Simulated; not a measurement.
# RuCH2+ (doublet): trial inputs and their diagnosis at a displaced geometry (v2)

3 inputs are run for RuCH2+ (doublet) as typed; the log has to tell whether the result can be used and what must change.

The runs use an electronic-structure code, Gaussian basis; the settings change from run to run.

14 further runs of the same task are left out: 6 that didn't finish, 8 set aside as unsound or not needed.

## (1) What is computed

The geometry is a PBE0/def2-TZVP stationary point (not a proven minimum) with its atoms shifted at random (size 0.100 Å). No spin-orbit coupling is included. Elements past krypton take def2 core potentials.

4 atoms, charge 1, spin multiplicity 2.

Atoms are counted from 1 here; the program's logs count them from 0.

Bond lengths: Ru1–C2 1.774 Å, C2–H3 1.134 Å, C2–H4 1.032 Å. Angles: Ru1–C2–H3 119.5°, Ru1–C2–H4 121.6°, H3–C2–H4 115.6°.

As a file:

| atom | x (Å) | y (Å) | z (Å) |
| --- | --- | --- | --- |
| Ru1 | 0.0180 | 0.0000 | 0.2252 |
| C2 | -0.1469 | 0.0084 | -1.5415 |
| H3 | -0.0702 | -0.9675 | -2.1137 |
| H4 | 0.0129 | 0.8642 | -2.0955 |

## (2) Attempt 1

in.yaml reads:

```yaml
crystal:
  periodic: [false, false, false]
  atoms:
    - {symbol: Ru, position_ang: [0.153149, 0.308405, -1.491455]}
    - {symbol: C, position_ang: [-0.146851, 0.008405, -1.541455]}
    - {symbol: H, position_ang: [-0.070231, -0.967474, -2.113738]}
    - {symbol: H, position_ang: [0.012878, 0.864167, -2.095524]}
basis:
  gaussian: {orbitals: def2-SVP, fitting: {mean_field: def2-universal-jkfit}}
total_charge: 1
magnetization: {spin_polarized: false, initial_magnetization: 1}
correlation: {method: ccsd, electrons: outside_noble_gas}
accuracy: high
```

On the command line:

```
$ dft run in.yaml --threads 1 --pin off --events-out ev --progress --plain --max-ram 2393MiB
```

The log of the run, cut to the lines that bear on the results:

```text
Functional definition: HF
  name "HF"
  cite "Fock, Z. Phys. 61, 126 (1930) doi:10.1007/BF01340294"
  parent pbe
[...]
366 factors; integrals over basis functions are off by at most 1.5e-1 eV
[...]
mean field -2660.37739016 eV, -97.7670658199 hartree, gradient 3.5e-8 eV, S^2 0.750000; 4 other end points of the search recorded, 0 dependent functions left out
[...]
determinant -2660.37739016 eV, -97.7670658199 hartree, with singles and doubles -2667.96194694 eV, -98.0457931405 hartree
determinant -2657.10233342 eV, -97.6467097046 hartree, with singles and doubles -2664.96532084 eV, -97.9356691624 hartree
5 core orbitals not correlated: weight in the atoms' cores, before any rotation towards them, 0.873 or more for the frozen orbitals, at most 0.113 for the correlated occupied ones
reference -2660.37739016 eV, -97.7670658199 hartree; 7, 6 occupied and 43, 44 virtual orbitals, 366 factors
second order -7.56039475 eV of doubles, -0.11009781 eV of singles
cycle   1  -7.55159964 eV  change   -3.0e-1 eV  update   1.8e-2
[...]
cycle  22  -7.56774761 eV  change   6.3e-10 eV  update   1.2e-9
Total energy: -2667.94513777 eV, -98.0451754148 hartree
```

Run time: 2.6 s. Hardware: 1 thread of Arm Neoverse V2, shared host.

Diagnosis: The run converged, which proves nothing about the input. One atom lies on top of another. The shortest distance is 0.43 Å, against 1.03 Å in the geometry of step 1. Its energy belongs to another geometry. Cure: restore its position.

## (3) Attempt 2

in.yaml reads:

```yaml
crystal:
  periodic: [false, false, false]
  atoms:
    - {symbol: Ru, position_ang: [0.018023, 0.000031, 0.225157]}
    - {symbol: C, position_ang: [-0.146851, 0.008405, -1.541455]}
    - {symbol: H, position_ang: [-0.070231, -0.967474, -2.113738]}
    - {symbol: H, position_ang: [0.012878, 0.864167, -2.095524]}
basis:
  gaussian: {orbitals: def2-SVP}
total_charge: 1
magnetization: {spin_polarized: false, initial_magnetization: 1}
correlation: {method: mp2, frozen_orbitals: {Ru: 0}}
```

The command is unchanged.

The log of the run:

```text
Functional definition: HF
  name "HF"
  cite "Fock, Z. Phys. 61, 126 (1930) doi:10.1007/BF01340294"
  parent pbe
  exchange = exact_x
  correlation = 0
Error: "frozen_orbitals" has no count for C
```

Wall time 0.03 s (1 thread of Arm Neoverse V2, shared host).

Diagnosis: The run was refused. The frozen-orbital counts are incomplete or too large. To mend it, leave frozen_orbitals out, or give each element a count that its core has.

## (4) Attempt 3

in.yaml reads:

```yaml
crystal:
  periodic: [false, false, false]
  atoms:
    - {symbol: Ru, position_ang: [0.018023, 0.000031, 0.225157]}
    - {symbol: C, position_ang: [-0.146851, 0.008405, -1.541455]}
    - {symbol: H, position_ang: [-0.070231, -0.967474, -2.113738]}
    - {symbol: H, position_ang: [0.012878, 0.864167, -2.095524]}
basis:
  gaussian: {orbitals: def2-SVP}
total_charge: 1
magnetization: {spin_polarized: false, initial_magnetization: 1}
correlation: {method: sc_nevpt2, electrons: outside_noble_gas, active_space: {window: {electrons: 3, orbitals: 3}, states: [{multiplicity: 2, irrep: 12, weights: [1]}]}}
```

Same command.

The log of the run:

```text
Functional definition: HF
  name "HF"
  cite "Fock, Z. Phys. 61, 126 (1930) doi:10.1007/BF01340294"
  parent pbe
  exchange = exact_x
  correlation = 0
1029 factors; integrals over basis functions are off by at most 2.0e-7 eV
mean field evaluation 1: about -3604.5717 eV, gradient 4.7e1 eV
mean field evaluation 2: about -3604.6777 eV, gradient 4.7e1 eV
mean field evaluation 4: about -3610.5925 eV, gradient 8.4e0 eV
mean field evaluation 8: about -3610.8260 eV, gradient 1.3e0 eV
mean field evaluation 16: about -3611.6701 eV, gradient 4.8e0 eV
mean field evaluation 32: about -3601.1344 eV, gradient 3.9e1 eV
mean field evaluation 64: about -3611.7366 eV, gradient 1.0e0 eV
mean field evaluation 96: about -3611.7307 eV, gradient 3.1e-1 eV
mean field evaluation 128: about -3607.5023 eV, gradient 4.1e1 eV
mean field evaluation 160: about -3607.5370 eV, gradient 4.9e0 eV
mean field evaluation 192: about -3603.7419 eV, gradient 5.4e1 eV
mean field evaluation 224: about -3610.8290 eV, gradient 3.3e-3 eV
mean field evaluation 256: about -3610.9020 eV, gradient 9.4e-1 eV
mean field -3611.74273305 eV, -132.7290973125 hartree, gradient 7.6e-6 eV, S^2 0.750000; 16 other end points of the search recorded, 0 dependent functions left out
reference -3611.74273305 eV, -132.7290973125 hartree; 12, 11 occupied and 43, 44 virtual orbitals, 1029 factors
Error: the irrep 12 is not accepted for these orbitals, which take A, or 1 to 1
```

Run time: 3 s. Hardware: 1 thread of Arm Neoverse V2, shared host.

**Diagnosis.** The run stopped with an error. The symmetry label isn't in the molecule's group. To mend it, name an irrep that the log lists.

## (5) How the runs ended

| attempt | level | ended | cause | time |
| --- | --- | --- | --- | --- |
| 1 | CCSD on ROHF/def2-SVP | converged | one atom lies on top of another | 2.6 s |
| 2 | MP2 on ROHF/def2-SVP | refused | the frozen-orbital counts are incomplete or too large | 0.03 s |
| 3 | NEVPT2(3,3)/def2-SVP | stopped by an error | the symmetry label isn't in the molecule's group | 3 s |

1 converged, 1 refused, 1 stopped by an error. The input that converges on a wrong geometry or spin is the dangerous one: no error points at it, so geometry and ⟨S²⟩ have to be checked.
